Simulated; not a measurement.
# BeHBr+ (doublet): from Hartree-Fock to the top rungs, cc-pVDZ

Aim: climb from Hartree-Fock through coupled cluster for BeHBr+ (doublet) at one geometry and basis, and see what each rung misses.

Computed with an electronic-structure code, Gaussian basis. Level: cc-pVDZ, core rule «outside noble gas», up to 15 orbitals frozen.

The runs, in order: UHF; CCSD(T) on ROHF; CCSD(T) on UHF; BCCD(T) on ROHF; CISD as a restricted active space (open shells left free, so some higher excitations enter); CCSDT(Q) on ROHF; CCSDT(Q) on UHF.

44 further runs of the same task are left out: 17 for a known fault of the program, 10 that didn't finish, 17 set aside as unsound or not needed. Runs told in other sessions of the task aren't counted.

### 1 What is computed

The geometry is a PBE0/def2-TZVP stationary point (not a proven minimum) of the parent state, kept for this charge and spin. No spin-orbit coupling is included. The filled d shell of Br may be among the frozen orbitals whatever the setting's name suggests.

3 atoms, charge 1, spin multiplicity 2.

Atoms are counted from 1 here; the program's logs count them from 0.

Bond lengths: Br1–Be2 2.083 Å, Be2–H3 1.539 Å. Angles: Br1–Be2–H3 69.7°.

In the tables R marks a restricted open-shell determinant and U an unrestricted one; energies count from the table's Hartree-Fock row.

### 2 UHF

Contents of in.yaml:

```yaml
crystal:
  periodic: [false, false, false]
  atoms:
    - {symbol: Br, position_ang: [0.000000, 0.011131, 0.226374]}
    - {symbol: Be, position_ang: [0.000000, -0.239372, -1.841083]}
    - {symbol: H, position_ang: [0.000000, 1.257889, -1.484206]}
basis:
  gaussian: {orbitals: cc-pVDZ}
total_charge: 1
magnetization: {spin_polarized: true, initial_magnetization: 1}
hamiltonian: {xc: hf}
output: {orbitals: {seedname: orbitals}}
```

Command:

```sh
> dft run in.yaml --threads 1 --pin off --events-out ev --progress --plain --max-ram 2393MiB
```

The program printed:

```text
Functional definition: HF
  name "HF"
  cite "Fock, Z. Phys. 61, 126 (1930) doi:10.1007/BF01340294"
  parent pbe
  exchange = exact_x
  correlation = 0
487 factors; integrals over basis functions are off by at most 1.0e-3 eV
mean field evaluation 1: about -70400.2163 eV, gradient 1.6e1 eV
mean field evaluation 2: about -70400.2491 eV, gradient 1.6e1 eV
mean field evaluation 4: about -70402.5271 eV, gradient 1.6e0 eV
mean field evaluation 8: about -70402.6068 eV, gradient 3.5e-1 eV
mean field evaluation 16: about -70402.6154 eV, gradient 2.3e-5 eV
mean field evaluation 32: about -70398.6202 eV, gradient 5.1e0 eV
mean field -70402.61541168 eV, -2587.2483957727 hartree, gradient 2.3e-5 eV, S^2 0.764049; 0 other end points of the search recorded, 0 dependent functions left out
reference -70402.61541168 eV, -2587.2483957727 hartree; 20, 19 occupied and 26, 27 virtual orbitals, 487 factors
Total energy: -70402.61541168 eV, -2587.2483957727 hartree
```

Run time: 0.67 s. Hardware: 1 thread of AMD EPYC 7B13, shared host.

From the report: ⟨S²⟩ of the determinant 0.764 (pure doublet: 0.75).

### 3 CCSD(T) on ROHF

in.yaml, as its differences from that of step 2:

```diff
@@ -9,4 +9,4 @@
 total_charge: 1
-magnetization: {spin_polarized: true, initial_magnetization: 1}
-hamiltonian: {xc: hf}
-output: {orbitals: {seedname: orbitals}}
+magnetization: {spin_polarized: false, initial_magnetization: 1}
+correlation: {method: ccsd_t, electrons: outside_noble_gas}
+output: {forces: true}
```

The command is unchanged.

The program printed, shortened:

```text
Functional definition: HF
  name "HF"
  cite "Fock, Z. Phys. 61, 126 (1930) doi:10.1007/BF01340294"
  parent pbe
[...]
487 factors; integrals over basis functions are off by at most 1.0e-3 eV
[...]
mean field -70402.47717660 eV, -2587.2433157269 hartree, gradient 1.9e-6 eV, S^2 0.750000; 5 other end points of the search recorded, 0 dependent functions left out
[...]
determinant -70402.47717660 eV, -2587.2433157269 hartree, with singles and doubles -70407.06409618 eV, -2587.4118819125 hartree
determinant -70400.41764491 eV, -2587.1676293333 hartree, with singles and doubles -70404.86233801 eV, -2587.3309687922 hartree
determinant -70399.60102768 eV, -2587.1376192038 hartree, with singles and doubles -70404.42938295 eV, -2587.3150579870 hartree
determinant -70399.42814659 eV, -2587.1312659409 hartree, with singles and doubles -70404.07608449 eV, -2587.3020745082 hartree
15 core orbitals not correlated: weight in the atoms' cores, before any rotation towards them, 1.000 or more for the frozen orbitals, at most 0.000 for the correlated occupied ones
reference -70402.47717660 eV, -2587.2433157269 hartree; 5, 4 occupied and 26, 27 virtual orbitals, 487 factors
second order -4.02525247 eV of doubles, -0.08364041 eV of singles
cycle   1  -4.57037009 eV  change   -7.5e-2 eV  update   1.9e-2
[...]
cycle  14  -4.58297724 eV  change    1.7e-7 eV  update   4.7e-7
perturbative correction -0.14088394 eV, -0.0051773894 hartree
[...]
Total energy: -70407.20103778 eV, -2587.4169144233 hartree
Atom 0 at     0.000000     0.011131     0.226374 Å, force     0.000000    -0.423542    -1.096734 eV/Å
Atom 1 at     0.000000    -0.239372    -1.841083 Å, force    -0.000000     1.062374     1.650348 eV/Å
Atom 2 at     0.000000     1.257889    -1.484206 Å, force     0.000000    -0.638832    -0.553614 eV/Å
Dipole moment:    -0.000000    -0.345372    -1.514862 e Å
```

Run time: 4.3 s. Hardware: 1 thread of AMD EPYC 7B13, shared host.

From the report: correlation -4.7239 eV; T1 0.026; largest double amplitude 0.04.

### 4 CCSD(T) on UHF

in.yaml, as its differences from that of step 3:

```diff
@@ -9,3 +9,3 @@
 total_charge: 1
-magnetization: {spin_polarized: false, initial_magnetization: 1}
+magnetization: {spin_polarized: true, initial_magnetization: 1}
 correlation: {method: ccsd_t, electrons: outside_noble_gas}
```

The command is unchanged.

The program printed, shortened:

```text
Functional definition: HF
  name "HF"
  cite "Fock, Z. Phys. 61, 126 (1930) doi:10.1007/BF01340294"
  parent pbe
[...]
487 factors; integrals over basis functions are off by at most 1.0e-3 eV
[...]
mean field -70402.61541168 eV, -2587.2483957727 hartree, gradient 1.5e-6 eV, S^2 0.764049; 10 other end points of the search recorded, 0 dependent functions left out
determinant -70402.61541168 eV, -2587.2483957727 hartree, with singles and doubles -70407.06456494 eV, -2587.4118991392 hartree
determinant -70400.55369472 eV, -2587.1726290716 hartree, with singles and doubles -70404.83662965 eV, -2587.3300240273 hartree
determinant -70400.52869994 eV, -2587.1717105307 hartree, with singles and doubles -70404.84423230 eV, -2587.3303034196 hartree
determinant -70400.51739109 eV, -2587.1712949380 hartree, with singles and doubles -70404.86568919 eV, -2587.3310919456 hartree
[...]
15 core orbitals not correlated: weight in the atoms' cores, before any rotation towards them, 1.000 or more for the frozen orbitals, at most 0.000 for the correlated occupied ones
reference -70402.61541168 eV, -2587.2483957727 hartree; 5, 4 occupied and 26, 27 virtual orbitals, 487 factors
second order -3.91939908 eV of doubles, -0.00000000 eV of singles
cycle   1  -4.45012494 eV  change   -9.7e-4 eV  update   2.3e-3
[...]
cycle  11  -4.45148872 eV  change   -6.0e-7 eV  update   6.5e-7
perturbative correction -0.13400306 eV, -0.0049245218 hartree
[...]
Total energy: -70407.20090347 eV, -2587.4169094877 hartree
Atom 0 at     0.000000     0.011131     0.226374 Å, force    -0.000000    -0.425589    -1.095102 eV/Å
Atom 1 at     0.000000    -0.239372    -1.841083 Å, force     0.000000     1.063914     1.651695 eV/Å
Atom 2 at     0.000000     1.257889    -1.484206 Å, force     0.000000    -0.638325    -0.556593 eV/Å
Dipole moment:    -0.000000    -0.346054    -1.515781 e Å
```

It took 6.5 s on 1 thread of AMD EPYC 7B13, shared host.

From the report: ⟨S²⟩ of the determinant 0.764 (pure doublet: 0.75); correlation -4.5855 eV; T1 0.026; largest double amplitude 0.05.

### 5 BCCD(T) on ROHF

in.yaml, as its differences from that of step 4:

```diff
@@ -9,4 +9,3 @@
 total_charge: 1
-magnetization: {spin_polarized: true, initial_magnetization: 1}
-correlation: {method: ccsd_t, electrons: outside_noble_gas}
-output: {forces: true}
+magnetization: {spin_polarized: false, initial_magnetization: 1}
+correlation: {method: bccd_t, electrons: outside_noble_gas}
```

The command is unchanged.

The program printed, shortened:

```text
Functional definition: HF
  name "HF"
  cite "Fock, Z. Phys. 61, 126 (1930) doi:10.1007/BF01340294"
  parent pbe
[...]
487 factors; integrals over basis functions are off by at most 1.0e-3 eV
[...]
mean field -70402.47717660 eV, -2587.2433157269 hartree, gradient 1.9e-6 eV, S^2 0.750000; 5 other end points of the search recorded, 0 dependent functions left out
[...]
determinant -70402.47717660 eV, -2587.2433157269 hartree, with singles and doubles -70407.06409618 eV, -2587.4118819125 hartree
determinant -70400.41764491 eV, -2587.1676293333 hartree, with singles and doubles -70404.86233801 eV, -2587.3309687922 hartree
determinant -70399.60102768 eV, -2587.1376192038 hartree, with singles and doubles -70404.42938295 eV, -2587.3150579870 hartree
determinant -70399.42814659 eV, -2587.1312659409 hartree, with singles and doubles -70404.07608449 eV, -2587.3020745082 hartree
15 core orbitals not correlated: weight in the atoms' cores, before any rotation towards them, 1.000 or more for the frozen orbitals, at most 0.000 for the correlated occupied ones
reference -70402.47717660 eV, -2587.2433157269 hartree; 5, 4 occupied and 26, 27 virtual orbitals, 487 factors
second order -4.02525247 eV of doubles, -0.08364041 eV of singles
cycle   1  -4.56563514 eV  change   -7.0e-2 eV  update   1.9e-2
[...]
cycle  11  -4.57119348 eV  change   -3.1e-6 eV  update   8.6e-6
perturbative correction -0.15107381 eV, -0.0055518602 hartree
Total energy: -70407.19944389 eV, -2587.4168558492 hartree
```

Run time: 3.1 s. Hardware: 1 thread of AMD EPYC 7B13, shared host.

From the report: correlation -4.7223 eV; largest double amplitude 0.04.

### 6 CISD as a restricted active space (open shells left free, so some higher excitations enter)

in.yaml, as its differences from that of step 5:

```diff
@@ -10,2 +10,2 @@
 magnetization: {spin_polarized: false, initial_magnetization: 1}
-correlation: {method: bccd_t, electrons: outside_noble_gas}
+correlation: {active_space: {ras: {orbitals: [4, 1, 26], electrons: 9, max_holes: 2, max_particles: 2}, fixed_orbitals: true}}
```

Same command.

The program printed:

```text
Functional definition: HF
  name "HF"
  cite "Fock, Z. Phys. 61, 126 (1930) doi:10.1007/BF01340294"
  parent pbe
  exchange = exact_x
  correlation = 0
487 factors; integrals over basis functions are off by at most 1.0e-3 eV
mean field evaluation 1: about -70400.1972 eV, gradient 2.1e1 eV
mean field evaluation 2: about -70400.2303 eV, gradient 2.1e1 eV
mean field evaluation 4: about -70402.4504 eV, gradient 1.4e0 eV
mean field evaluation 8: about -70402.4768 eV, gradient 1.4e-1 eV
mean field evaluation 16: about -70391.4687 eV, gradient 1.1e1 eV
mean field evaluation 32: about -70400.8341 eV, gradient 2.0e0 eV
mean field -70402.47717660 eV, -2587.2433157269 hartree, gradient 1.9e-6 eV, S^2 0.750000; 2 other end points of the search recorded, 0 dependent functions left out
reference -70402.47717660 eV, -2587.2433157269 hartree; 20, 19 occupied and 26, 27 virtual orbitals, 487 factors
state -70406.81571523 eV, -2587.4027540811 hartree
Total energy: -70406.81571523 eV, -2587.4027540811 hartree
```

Wall time 1.3 s (1 thread of AMD EPYC 7B13, shared host).

From the report: 14,913 determinants.

### 7 CCSDT(Q) on ROHF

in.yaml, as its differences from that of step 6:

```diff
@@ -10,2 +10,2 @@
 magnetization: {spin_polarized: false, initial_magnetization: 1}
-correlation: {active_space: {ras: {orbitals: [4, 1, 26], electrons: 9, max_holes: 2, max_particles: 2}, fixed_orbitals: true}}
+correlation: {method: ccsdt_q, electrons: outside_noble_gas}
```

Launched as before.

The program printed, shortened:

```text
Functional definition: HF
  name "HF"
  cite "Fock, Z. Phys. 61, 126 (1930) doi:10.1007/BF01340294"
  parent pbe
[...]
879 factors; integrals over basis functions are off by at most 1.7e-7 eV
[...]
mean field -70402.47723898 eV, -2587.2433180194 hartree, gradient 2.2e-6 eV, S^2 0.750000; 5 other end points of the search recorded, 0 dependent functions left out
[...]
determinant -70402.47723898 eV, -2587.2433180194 hartree, with singles and doubles -70407.06416610 eV, -2587.4118844822 hartree
determinant -70400.41770296 eV, -2587.1676314667 hartree, with singles and doubles -70404.86240669 eV, -2587.3309713161 hartree
determinant -70399.60110307 eV, -2587.1376219743 hartree, with singles and doubles -70404.42944624 eV, -2587.3150603131 hartree
determinant -70399.42820371 eV, -2587.1312680399 hartree, with singles and doubles -70404.07615589 eV, -2587.3020771320 hartree
15 core orbitals not correlated: weight in the atoms' cores, before any rotation towards them, 1.000 or more for the frozen orbitals, at most 0.000 for the correlated occupied ones
reference -70402.47723898 eV, -2587.2433180194 hartree; 5, 4 occupied and 26, 27 virtual orbitals, 879 factors
second order -4.02526488 eV of doubles, -0.08364056 eV of singles
cycle   1  -4.42005204 eV  change   -3.1e-1 eV  update   7.4e-2
[...]
cycle  19  -4.74426669 eV  change    2.1e-8 eV  update   8.7e-7
perturbative correction -0.00945841 eV, -0.0003475902 hartree
Total energy: -70407.23096408 eV, -2587.4180141948 hartree
```

Run time: 15 s. Hardware: 1 thread of AMD EPYC 7B13, shared host; peak memory 0.28 GiB.

From the report: correlation -4.7537 eV; T1 0.027; largest double amplitude 0.05.

### 8 CCSDT(Q) on UHF

in.yaml, as its differences from that of step 7:

```diff
@@ -9,3 +9,3 @@
 total_charge: 1
-magnetization: {spin_polarized: false, initial_magnetization: 1}
+magnetization: {spin_polarized: true, initial_magnetization: 1}
 correlation: {method: ccsdt_q, electrons: outside_noble_gas}
```

Launched as before.

The program printed, shortened:

```text
Functional definition: HF
  name "HF"
  cite "Fock, Z. Phys. 61, 126 (1930) doi:10.1007/BF01340294"
  parent pbe
[...]
879 factors; integrals over basis functions are off by at most 1.7e-7 eV
[...]
mean field -70402.61547482 eV, -2587.2483980931 hartree, gradient 1.4e-6 eV, S^2 0.764049; 10 other end points of the search recorded, 0 dependent functions left out
determinant -70402.61547482 eV, -2587.2483980931 hartree, with singles and doubles -70407.06462742 eV, -2587.4119014353 hartree
determinant -70400.55376419 eV, -2587.1726316246 hartree, with singles and doubles -70404.83669052 eV, -2587.3300262643 hartree
determinant -70400.52875944 eV, -2587.1717127170 hartree, with singles and doubles -70404.84429784 eV, -2587.3303058281 hartree
determinant -70400.51744922 eV, -2587.1712970741 hartree, with singles and doubles -70404.86575734 eV, -2587.3310944504 hartree
determinant -70400.05844967 eV, -2587.1544291519 hartree, with singles and doubles -70403.96580960 eV, -2587.2980219809 hartree
determinant -70399.68041642 eV, -2587.1405366860 hartree, with singles and doubles -70403.19270801 eV, -2587.2696110213 hartree
determinant -70399.64651992 eV, -2587.1392910126 hartree, with singles and doubles -70404.42263056 eV, -2587.3148098414 hartree
15 core orbitals not correlated: weight in the atoms' cores, before any rotation towards them, 1.000 or more for the frozen orbitals, at most 0.000 for the correlated occupied ones
reference -70402.61547482 eV, -2587.2483980931 hartree; 5, 4 occupied and 26, 27 virtual orbitals, 879 factors
second order -3.91941008 eV of doubles, -0.00000000 eV of singles
cycle   1  -4.26989355 eV  change   -3.5e-1 eV  update   7.4e-2
[...]
cycle  19  -4.60727847 eV  change    3.2e-7 eV  update   8.5e-7
perturbative correction -0.01174898 eV, -0.0004317671 hartree
Total energy: -70407.23450228 eV, -2587.4181442211 hartree
```

Wall time 16 s (1 thread of AMD EPYC 7B13, shared host).

From the report: ⟨S²⟩ of the determinant 0.764 (pure doublet: 0.75); correlation -4.6190 eV; T1 0.027; largest double amplitude 0.06.

### 9 The ladder

The yardstick is UCCSDT(Q), where the cluster series has nearly closed. Rows without a time are mean-field rows or come out of runs for another level: lower rungs of the coupled-cluster runs, or the Hartree-Fock search. The times of RCCSD(T), UCCSD(T) include forces.

Differences are taken before rounding.

| method | energy from the lowest ROHF (kJ/mol) | from UCCSDT(Q) (kJ/mol) | time |
| --- | --- | --- | --- |
| ROHF | 0.0 | +459.0 |  |
| UHF | -13.3 | +445.7 |  |
| RMP2 | -396.4 | +62.6 |  |
| UMP2 | -391.5 | +67.5 |  |
| CISD | -418.6 | +40.4 | 1.3 s |
| RCCSD | -442.2 | +16.8 |  |
| UCCSD | -442.8 | +16.2 |  |
| RCCSD(T) | -455.8 | +3.2 | 4.3 s |
| UCCSD(T) | -455.8 | +3.2 | 6.5 s |
| BCCD(T) | -455.6 | +3.4 | 3.1 s |
| RCCSDT | -457.8 | +1.3 |  |
| UCCSDT | -457.9 | +1.1 |  |
| RCCSDT(Q) | -458.7 | +0.3 | 15 s |
| UCCSDT(Q) | -459.0 | 0 | 16 s |

Among the levels timed on like hardware and quicker than the yardstick, those that no quicker one beats, quickest first: CISD (1.3 s, +40.4 kJ/mol); BCCD(T) (3.1 s, +3.4 kJ/mol); RCCSD(T) (4.3 s, +3.2 kJ/mol); RCCSDT(Q) (15 s, +0.3 kJ/mol).

### 10 Outcome

```
                         quantity                                                   value
    UCCSDT(Q) from the ROHF energy                                              -4.7573 eV
              RMP2 from UCCSDT(Q)                                            +62.6 kJ/mol
              UMP2 from UCCSDT(Q)                                            +67.5 kJ/mol
             RCCSD from UCCSDT(Q)                                            +16.8 kJ/mol
          RCCSD(T) from UCCSDT(Q)                                             +3.2 kJ/mol
          UCCSD(T) from UCCSDT(Q)                                             +3.2 kJ/mol
         RCCSDT(Q) from UCCSDT(Q)                                             +0.3 kJ/mol
levels within 1 kcal/mol (43 meV)  RCCSD(T), UCCSD(T), BCCD(T), RCCSDT, UCCSDT, RCCSDT(Q)
                    T1 diagnostic                                                   0.026
```

What this shows: RCCSD(T) misses by +3.2 kJ/mol, 0.7 % of the correlation energy. These misses are within one basis, not against nature; the frozen cores of restricted and unrestricted runs differ, which can shift their rows.

With open shells the CI space here admits some higher excitations, so it is larger than plain CISD.

RCCSDT(Q) reaches 0.3 kJ/mol from the reference in 15 s, where UCCSDT(Q) took 16 s; the quickest level in the cost chart, CISD, takes 1.3 s and misses by 40.4 kJ/mol.
